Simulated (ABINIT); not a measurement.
Here is an ABINIT 10.8.3 (patched build) calculation.

The input run.abi:

```
# Pseudopotentials
pp_dirpath "./"
pseudos "Ge.GGA_PBE-JTH.xml, Si.GGA_PBE-JTH.xml"

# Structure
acell 7.3783436213 7.3783436212 12.1902131594
rprim
     1.0000000000     0.0000000000     0.0000000000
    -0.5000000000     0.8660254038     0.0000000000
     0.0000000000     0.0000000000     1.0000000000
ntypat 2
znucl 32 14
natom 4
typat 1 1 2 2
xred
     0.3333333333     0.6666666667     0.0003920000
     0.6666666667     0.3333333333     0.5003920000
     0.3333333333     0.6666666667     0.3746070000
     0.6666666667     0.3333333333     0.8746070000
chkprim 0
chksymtnons 0
tolsym 1.0e-6

# Plane-wave basis
ecut 26.0
pawecutdg 48.0
pawovlp -1

# k points
kptopt 1
ngkpt 5 5 2
nshiftk 1
shiftk 0.0 0.0 0.0

# Exchange and correlation
ixc -497498
usekden 1
pawxcdev 0

# Bands and occupations
nband 22
occopt 3
tsmear 0.05 eV

# SCF cycle
nstep 100
tolvrs 1.0e-7

# Output
iomode 3
prtwf 0
prtden 0
prteig 0
prtebands 0

# Relaxation
ionmov 2
ntime 60
tolmxf 5.0e-5
optcell 2
dilatmx 1.08
ecutsm 0.5
```

Potentials or basis: JTH PAW PBE v2.0.

Launch:

```console
$ mpirun --bind-to none -np 4 abinit run.abi > log 2>&1
```

(1) What does it give for the band gap on the k mesh?

(2) Predict the relaxed volume.

(3) Estimate the relaxed cell.

(4) What does it give for the space group after relaxing (to 0.05 Å)?

## Answers

(1) 0.72 eV, direct.

(2) 21.35 Å³/atom.

(3) a = 3.913 Å, b = 3.913 Å, c = 6.439 Å, α = 90.00°, β = 90.00°, γ = 120.00°.

(4) P6_3mc (No. 186).

Caveat: the k mesh is coarse (spacing up to 0.49 Å⁻¹), so the values aren't converged; the PAW data sets were made with another functional, which shifts forces and pressure a little; an odd mesh through Γ misses points on the zone boundary, where band edges often lie.

Run time: the r2SCAN cell relaxation behind this (4 atoms in its input) took 4.9 min of wall time on 4 MPI ranks of Arm Neoverse V2. The host was shared, so the time is rough.
